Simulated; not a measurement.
# Li5CrO3: constraining the magnetisation, part 3 of 4

Aim: map the free energy of Li5CrO3 against its total moment. A free run comes first, then runs with N↑ − N↓ held fixed. We look at Li5CrO3: a small unrelaxed supercell with one substitutional d or f atom, with 9 atoms per cell. One Li of COD entry 1514088 is replaced by Cr, with no charge compensation.

DFT PBE, PAW, plane waves, scalar-relativistic. Earlier steps stand in the parts before.

### Step 4. Total moment fixed at 5 μB

Input file input.yaml:

```yaml
crystal:
  lattice:
    - [3.6240017, 0.0, 0.0]
    - [-1.81200085, 3.13847754, 0.0]
    - [0.0, 0.0, 7.97001]
  atoms:
    - { symbol: O, position: [0.0, 0.0, 0.0] }
    - { symbol: Cr, position: [0.33333333, 0.66666667, 0.91666667], spin: 5.0 }
    - { symbol: Li, position: [0.33333333, 0.66666667, 0.41666667] }
    - { symbol: O, position: [0.66666667, 0.33333333, 0.33333333] }
    - { symbol: Li, position: [0.0, 0.0, 0.25] }
    - { symbol: Li, position: [0.0, 0.0, 0.75] }
    - { symbol: O, position: [0.33333333, 0.66666667, 0.66666667] }
    - { symbol: Li, position: [0.66666667, 0.33333333, 0.58333333] }
    - { symbol: Li, position: [0.66666667, 0.33333333, 0.08333333] }
magnetization:
  spin_polarized: true
  initial_magnetization: 5
  spin_locking: { lock_magnetization: hard }
hamiltonian:
  xc: pbe
  pseudopotentials: { kind: paw }
basis:
  ecutwfc: 420
kpoints:
  mp_grid: { grid: [4, 4, 2] }
scf:
  occupations: { method: fermi_dirac, width: 0.02 }
  lower_state_search: "off"
  max_iter: 150
output:
  forces: true
  stress: true
```

Command:

```bash
$ dft run input.yaml --threads 4 --pin off --max-ram 9216MiB --backend cpu --events-out ev --progress --plain --runs-dir out
```

The program printed:

```text
[... 13 lines as in an earlier run ...]
Bands: 35, of which v1, the nominal top of the filled ones, is band 24 counted from 1 (23 counted from 0)
[... 12 lines as in an earlier run ...]
Starting moments: Σ|m| = 5 μB on 1 of 9 sites
[... 2 lines as in an earlier run ...]
SCF iter   1: F=—  HF=-6108.862769 eV  |F-HF|=—  |Δ(HF+E_count)|=         —  Δρ=7.78e-2 (↑3.33e-2 ↓7.78e-2)  dr2=9.50e0  dr2_m=5.62e-1  M=5.000 μB ∫|m|=5.004 μB  β_m=0.30  ethr=3.10e-3  ⟨swp⟩=5.8  Hψ=2207  notcnv=0
preconditioner: auto → Resta (q_TF=auto, 2.445 Å⁻¹)  ε∞=4.1  [insulator: Δε(μ)=0.592 eV  Ē_g=11.921 eV  σ=0.020 eV  W_gap=1.00  n_scr=24 (ndim 8)  ℏωp=21.0 eV  f_vac=0.000  D(μ)=0.00/eV (n_scr^D=0)  ε∞_Penn≈4.1]
spin=Collinear: Resta preconditioning applied to the charge; magnetization (m = ρ↑ − ρ↓) channel mixes plain (no charge-response kernel on spin).
SCF iter   2: F=—  HF=-6107.341534 eV  |F-HF|=—  |Δ(HF+E_count)|=    1.52e0  Δρ=4.30e-2 (↑3.30e-2 ↓4.30e-2)  dr2=6.66e-1  dr2_m=1.05e0  M=5.000 μB ∫|m|=5.009 μB  β_m=0.36  ethr=3.10e-3  ⟨swp⟩=2.7  Hψ=1213  notcnv=0  defer=79
SCF iter   3: F=—  HF=-6107.637154 eV  |F-HF|=—  |Δ(HF+E_count)|=   2.96e-1  Δρ=3.28e-2 (↑3.28e-2 ↓2.79e-2)  dr2=2.94e-1  dr2_m=6.97e-1  M=5.000 μB ∫|m|=5.006 μB  β_m=0.38  ethr=1.42e-3  ⟨swp⟩=2.1  Hψ=700  notcnv=0  defer=71
SCF iter   4: F=—  HF=-6107.929167 eV  |F-HF|=—  |Δ(HF+E_count)|=   2.92e-1  Δρ=1.32e-2 (↑7.27e-3 ↓1.32e-2)  dr2=3.40e-1  dr2_m=3.13e-2  M=5.000 μB ∫|m|=5.012 μB  β_m=0.49  ethr=6.25e-4  ⟨swp⟩=2.6  Hψ=903  notcnv=0  defer=71
SCF iter   5: F=—  HF=-6107.951719 eV  |F-HF|=—  |Δ(HF+E_count)|=   2.26e-2  Δρ=1.58e-3 (↑1.50e-3 ↓1.58e-3)  dr2=9.49e-3  dr2_m=5.23e-4  M=5.000 μB ∫|m|=5.011 μB  β_m=0.69  ethr=6.25e-4  ⟨swp⟩=2.1  Hψ=840  notcnv=0  defer=71
SCF iter   6: F=—  HF=-6107.955215 eV  |F-HF|=—  |Δ(HF+E_count)|=   3.50e-3  Δρ=7.72e-4 (↑7.22e-4 ↓7.72e-4)  dr2=2.55e-3  dr2_m=6.42e-5  M=5.000 μB ∫|m|=5.012 μB  β_m=0.82  ethr=2.02e-5  ⟨swp⟩=2.2  Hψ=817  notcnv=0  defer=71
SCF iter   7: F=—  HF=-6107.956574 eV  |F-HF|=—  |Δ(HF+E_count)|=   1.36e-3  Δρ=9.78e-4 (↑9.78e-4 ↓4.81e-4)  dr2=1.55e-3  dr2_m=1.46e-4  M=5.000 μB ∫|m|=5.012 μB  β_m=0.69  ethr=5.42e-6  ⟨swp⟩=2.0  Hψ=786  notcnv=0  defer=71
SCF iter   8: F=—  HF=-6107.956393 eV  |F-HF|=—  |Δ(HF+E_count)|=   1.81e-4  Δρ=2.34e-4 (↑2.34e-4 ↓1.23e-4)  dr2=1.00e-4  dr2_m=7.99e-6  M=5.000 μB ∫|m|=5.012 μB  β_m=0.76  ethr=3.30e-6  ⟨swp⟩=2.1  Hψ=711  notcnv=0  defer=71
SCF iter   9: F=—  HF=-6107.956425 eV  |F-HF|=—  |Δ(HF+E_count)|=   3.17e-5  Δρ=1.63e-4 (↑1.63e-4 ↓2.79e-5)  dr2=3.37e-5  dr2_m=5.53e-6  M=5.000 μB ∫|m|=5.012 μB  β_m=0.88  ethr=2.13e-7  ⟨swp⟩=2.0  Hψ=652  notcnv=0  defer=71
SCF iter  10: F=—  HF=-6107.956435 eV  |F-HF|=—  |Δ(HF+E_count)|=   9.98e-6  Δρ=5.85e-5 (↑5.85e-5 ↓2.09e-5)  dr2=5.34e-6  dr2_m=5.99e-7  M=5.000 μB ∫|m|=5.012 μB  β_m=0.94  ethr=7.16e-8  ⟨swp⟩=1.4  Hψ=506  notcnv=0  defer=71
SCF iter  11: F=—  HF=-6107.956435 eV  |F-HF|=—  |Δ(HF+E_count)|=   2.59e-7  Δρ=2.39e-5 (↑2.39e-5 ↓2.03e-5)  dr2=1.46e-6  dr2_m=2.48e-8  M=5.000 μB ∫|m|=5.012 μB  β_m=0.71  ethr=1.14e-8  ⟨swp⟩=2.1  Hψ=646  notcnv=0  defer=71
SCF iter  12: F=—  HF=-6107.956435 eV  |F-HF|=—  |Δ(HF+E_count)|=   2.54e-7  Δρ=1.19e-5 (↑1.19e-5 ↓4.41e-6)  dr2=2.01e-7  dr2_m=2.34e-8  M=5.000 μB ∫|m|=5.012 μB  β_m=0.66  ethr=3.10e-9  ⟨swp⟩=2.0  Hψ=687  notcnv=0  defer=71
SCF iter  13: F=-6107.956435 eV  HF=-6107.956435 eV  |F-HF|=3.23e-9  |Δ(HF+E_count)|=   1.91e-8  Δρ=1.34e-6 (↑1.31e-6 ↓1.34e-6)  dr2=6.00e-9  dr2_m=4.33e-10  M=5.000 μB ∫|m|=5.012 μB  ethr=2.13e-10  ⟨swp⟩=3.1  Hψ=1381  notcnv=0
SCF 1 converged in 13 iterations: F = -6107.956435 eV  dr2 = 6.00e-9
SCF converged after 13 iterations
Stability checked in part: among states of this total moment the steps that led to this state did not find it unstable. No probe was made; neither looks for a lower state of another moment (fixed_total_moment; see scf.lower_state_search)
Magnetization: 5.0000 μB (26.0000 up, 21.0000 down)
Absolute magnetization: 5.0128 μB (∫|ρ↑−ρ↓|, with the PAW one-centre terms)
Spin contamination: 0.0156 ħ² per cell (⟨S²⟩ above its minimum at these occupations)
Per-site moments (μB) at R_I (Å): [(0.11020996647481873, 0.82190728125), (3.179405583888965, 0.8219072812500002), (0.003929542167355797, 0.82190728125), (0.020289150193935256, 0.8219072812499999), (0.005709975271797931, 0.82190728125), (0.022305352637232136, 0.8219072812500002), (0.06831299105945206, 0.82190728125), (0.0061514810085321284, 0.8219072812499999), (0.03791469839021273, 0.82190728125)]
Free energy (F): -6107.956435 eV
Harris-Foulkes:  -6107.956435 eV  (|F-HF|=3.23e-9)
Internal energy: -6107.952947 eV  (E = F + TS)
E sigma→0 (E₀):  -6107.954691 eV
Entropy (-TS):   -0.003487 eV (-0.387 meV/atom)
Fermi energy:    7.522111 (↑ 7.715585, ↓ 5.551995) eV
--- Per-component energies (eV) ---
  E_band       = -726.337332
  E_kinetic    = 982.173237
  E_local      = -4119.222733  (includes V_loc(G=0)·N_el)
  E_nonlocal   = 66.412184
  E_hartree    = 1648.009924
  E_xc         = -416.580700
  E_vxc        = -532.129189  (∫ρ·V_xc dr)
  E_paw        = -1780.799365  (= ΣΔE_a)
  E_vpaw       = -419.597796  (= ΣTr[D̂ρ^β])
  E_aug_tail   = 0.007616  (compensation charges beyond the density's cutoff)
  E_ewald      = -2487.953111
  E_smearing   = -0.003487  (= −TS)
  E_closure    = 0.000000  (closes the sum)
  Σ components = -6107.956435   (vs F -6107.956435, Δ=0.00e0)
--- Forces (eV/Å), atoms counted from 1 ---
  atom   1  O      0.00000000     0.00000000     0.24785985
  atom   2  Cr     0.00000000     0.00000000     0.66625088
  atom   3  Li     0.00000000    -0.00000000    -0.12936194
  atom   4  O      0.00000000    -0.00000000     0.28409967
  atom   5  Li     0.00000000     0.00000000    -0.05495568
  atom   6  Li    -0.00000000    -0.00000000    -0.32381339
  atom   7  O     -0.00000000     0.00000000    -1.33456504
  atom   8  Li     0.00000000     0.00000000    -0.09535927
  atom   9  Li     0.00000000    -0.00000000     0.73985892
  max |Σ_I F_I| component: 1.40e-5 eV/Å
--- Stress (GPa, compression-positive) ---
       -2.578661       0.000000      -0.000000
        0.000000      -2.578661      -0.000000
       -0.000000       0.000000       2.176158
  P = ⅓ Tr σ = -0.9937 GPa (-9.937 kbar)
```

It took 10 s on 4 threads of Intel Xeon at 2.50GHz (Skylake/Cascade Lake), shared host; peak memory 0.39 GiB.

Moments: Cr2 3.18 μB; total 5.00 μB per cell; the free energy is 14 meV per cell above that of step 2.

### Step 5. Total moment fixed at 3 μB

Changes to input.yaml since step 4:

```diff
@@ -7,3 +7,3 @@
     - { symbol: O, position: [0.0, 0.0, 0.0] }
-    - { symbol: Cr, position: [0.33333333, 0.66666667, 0.91666667], spin: 5.0 }
+    - { symbol: Cr, position: [0.33333333, 0.66666667, 0.91666667], spin: 3.0 }
     - { symbol: Li, position: [0.33333333, 0.66666667, 0.41666667] }
@@ -17,3 +17,3 @@
   spin_polarized: true
-  initial_magnetization: 5
+  initial_magnetization: 3
   spin_locking: { lock_magnetization: hard }
```

Command:

```bash
$ dft run input.yaml --threads 4 --pin off --max-ram 9216MiB --backend cpu --events-out ev --progress --plain --runs-dir out
```

The program printed:

```text
[... 26 lines as in an earlier run ...]
Starting moments: Σ|m| = 3 μB on 1 of 9 sites
[... 2 lines as in an earlier run ...]
SCF iter   1: F=—  HF=-6108.430921 eV  |F-HF|=—  |Δ(HF+E_count)|=         —  Δρ=5.65e-2 (↑5.03e-2 ↓5.65e-2)  dr2=9.57e0  dr2_m=7.89e-2  M=3.000 μB ∫|m|=3.135 μB  β_m=0.30  ethr=3.10e-3  ⟨swp⟩=5.4  Hψ=2065  notcnv=0
preconditioner: auto → Resta (q_TF=auto, 2.445 Å⁻¹)  ε∞=4.6  [insulator: Δε(μ)=0.207 eV  Ē_g=11.126 eV  σ=0.020 eV  W_gap=0.63  n_scr=24 (ndim 8)  ℏωp=21.0 eV  f_vac=0.000  D(μ)=5.18/eV (n_scr^D=50)  ε∞_Penn≈4.6]
[... 1 line as in an earlier run ...]
SCF iter   2: F=—  HF=-6107.498429 eV  |F-HF|=—  |Δ(HF+E_count)|=   9.32e-1  Δρ=3.08e-2 (↑3.08e-2 ↓1.77e-2)  dr2=1.56e0  dr2_m=1.98e-1  M=3.000 μB ∫|m|=3.190 μB  β_m=0.27  ethr=3.10e-3  ⟨swp⟩=2.8  Hψ=1189  notcnv=0  defer=62
preconditioner: auto → Kerker (q_TF=auto, 2.445 Å⁻¹)  [metal: Δε(μ)=0.010 eV  Ē_g=11.159 eV  σ=0.020 eV  W_gap=0.12  n_scr=24 (ndim 8)  ℏωp=21.0 eV  f_vac=0.000  D(μ)=10.09/eV (n_scr^D=148)]
[... 1 line as in an earlier run ...]
SCF iter   3: F=—  HF=-6107.470865 eV  |F-HF|=—  |Δ(HF+E_count)|=   2.76e-2  Δρ=1.55e-2 (↑1.45e-2 ↓1.55e-2)  dr2=4.64e-1  dr2_m=7.41e-2  M=3.000 μB ∫|m|=3.222 μB  β_m=0.52  ethr=3.10e-3  ⟨swp⟩=2.1  Hψ=783  notcnv=0  defer=59
SCF iter   4: F=—  HF=-6107.665854 eV  |F-HF|=—  |Δ(HF+E_count)|=   1.95e-1  Δρ=6.58e-3 (↑6.52e-3 ↓6.58e-3)  dr2=1.42e-1  dr2_m=6.83e-3  M=3.000 μB ∫|m|=3.333 μB  β_m=0.57  ethr=9.87e-4  ⟨swp⟩=2.2  Hψ=922  notcnv=0  defer=59
SCF iter   5: F=—  HF=-6107.671057 eV  |F-HF|=—  |Δ(HF+E_count)|=   5.20e-3  Δρ=2.20e-3 (↑2.20e-3 ↓1.90e-3)  dr2=4.27e-2  dr2_m=7.72e-4  M=3.000 μB ∫|m|=3.389 μB  β_m=0.77  ethr=3.02e-4  ⟨swp⟩=2.2  Hψ=857  notcnv=0  defer=68
SCF iter   6: F=—  HF=-6107.675066 eV  |F-HF|=—  |Δ(HF+E_count)|=   4.01e-3  Δρ=1.36e-3 (↑1.36e-3 ↓9.57e-4)  dr2=1.81e-2  dr2_m=1.29e-4  M=3.000 μB ∫|m|=3.401 μB  β_m=0.82  ethr=9.08e-5  ⟨swp⟩=2.2  Hψ=661  notcnv=0  defer=68
SCF iter   7: F=—  HF=-6107.674618 eV  |F-HF|=—  |Δ(HF+E_count)|=   4.48e-4  Δρ=1.40e-3 (↑1.40e-3 ↓8.38e-4)  dr2=9.77e-3  dr2_m=1.09e-4  M=3.000 μB ∫|m|=3.404 μB  β_m=0.76  ethr=3.84e-5  ⟨swp⟩=2.0  Hψ=598  notcnv=0  defer=68
SCF iter   8: F=—  HF=-6107.673173 eV  |F-HF|=—  |Δ(HF+E_count)|=   1.45e-3  Δρ=3.62e-4 (↑3.62e-4 ↓3.20e-4)  dr2=1.53e-3  dr2_m=5.52e-6  M=3.000 μB ∫|m|=3.405 μB  β_m=0.82  ethr=2.08e-5  ⟨swp⟩=2.1  Hψ=623  notcnv=0  defer=68
[... 4 lines left out ...]
SCF iter  13: F=—  HF=-6107.672842 eV  |F-HF|=—  |Δ(HF+E_count)|=   1.83e-6  Δρ=1.83e-5 (↑1.83e-5 ↓1.37e-5)  dr2=1.88e-6  dr2_m=2.44e-8  M=3.000 μB ∫|m|=3.402 μB  β_m=0.94  ethr=1.70e-8  ⟨swp⟩=2.1  Hψ=653  notcnv=0  defer=66
SCF iter  14: F=—  HF=-6107.672842 eV  |F-HF|=—  |Δ(HF+E_count)|=   1.38e-7  Δρ=1.47e-5 (↑1.47e-5 ↓1.40e-5)  dr2=1.17e-6  dr2_m=5.40e-9  M=3.000 μB ∫|m|=3.402 μB  β_m=0.86  ethr=3.99e-9  ⟨swp⟩=2.0  Hψ=670  notcnv=0  defer=66
SCF iter  15: F=—  HF=-6107.672842 eV  |F-HF|=—  |Δ(HF+E_count)|=   1.84e-7  Δρ=6.75e-6 (↑6.75e-6 ↓3.01e-6)  dr2=1.56e-7  dr2_m=7.10e-9  M=3.000 μB ∫|m|=3.402 μB  β_m=0.85  ethr=2.49e-9  ⟨swp⟩=2.0  Hψ=579  notcnv=0  defer=66
SCF iter  16: F=-6107.672842 eV  HF=-6107.672842 eV  |F-HF|=3.35e-8  |Δ(HF+E_count)|=   8.22e-9  Δρ=3.03e-6 (↑2.48e-6 ↓3.03e-6)  dr2=5.16e-8  dr2_m=6.17e-10  M=3.000 μB ∫|m|=3.402 μB  ethr=2.13e-10  ⟨swp⟩=3.2  Hψ=1368  notcnv=0
SCF 1 converged in 16 iterations: F = -6107.672842 eV  dr2 = 5.16e-8
SCF converged after 16 iterations
[... 1 line as in an earlier run ...]
Magnetization: 3.0000 μB (25.0000 up, 22.0000 down)
Absolute magnetization: 3.4058 μB (∫|ρ↑−ρ↓|, with the PAW one-centre terms)
Spin contamination: 0.1652 ħ² per cell (⟨S²⟩ above its minimum at these occupations)
Per-site moments (μB) at R_I (Å): [(-0.038922419539582656, 0.82190728125), (2.391893803692266, 0.8219072812500002), (0.001554977858512759, 0.82190728125), (0.012852117274549683, 0.8219072812499999), (0.0012743741540776404, 0.82190728125), (-0.0006234366831145143, 0.8219072812500002), (0.031957266892713665, 0.82190728125), (-0.0029725289130262326, 0.8219072812499999), (0.007603846506017415, 0.82190728125)]
Free energy (F): -6107.672842 eV
Harris-Foulkes:  -6107.672842 eV  (|F-HF|=3.35e-8)
Internal energy: -6107.665546 eV  (E = F + TS)
E sigma→0 (E₀):  -6107.669194 eV
Entropy (-TS):   -0.007295 eV (-0.811 meV/atom)
Fermi energy:    7.146968 (↑ 6.993610, ↓ 7.765729) eV
[... 15 lines left out: energy terms ...]
--- Forces (eV/Å), atoms counted from 1 ---
  atom   1  O      0.00000000     0.00000000     0.67041820
  atom   2  Cr     0.00000000    -0.00000000    -0.31818199
  atom   3  Li     0.00000000     0.00000000    -0.05728628
  atom   4  O      0.00000000    -0.00000000     0.17163329
  atom   5  Li     0.00000000     0.00000000    -0.00019517
  atom   6  Li    -0.00000000    -0.00000000    -0.28222358
  atom   7  O     -0.00000000     0.00000000    -0.90712517
  atom   8  Li     0.00000000     0.00000000     0.15097497
  atom   9  Li     0.00000000    -0.00000000     0.57201679
  max |Σ_I F_I| component: 3.11e-5 eV/Å
--- Stress (GPa, compression-positive) ---
       -8.030561      -0.000000      -0.000000
       -0.000000      -8.030561      -0.000000
       -0.000000      -0.000000      -0.279904
  P = ⅓ Tr σ = -5.4470 GPa (-54.470 kbar)
```

It took 13 s on 4 threads of Intel Xeon at 2.50GHz (Skylake/Cascade Lake), shared host; peak memory 0.39 GiB.

Moments: Cr2 2.39 μB; total 3.00 μB per cell; the free energy is 297 meV per cell above that of step 2.

(Part 3 of 4 ends here.)
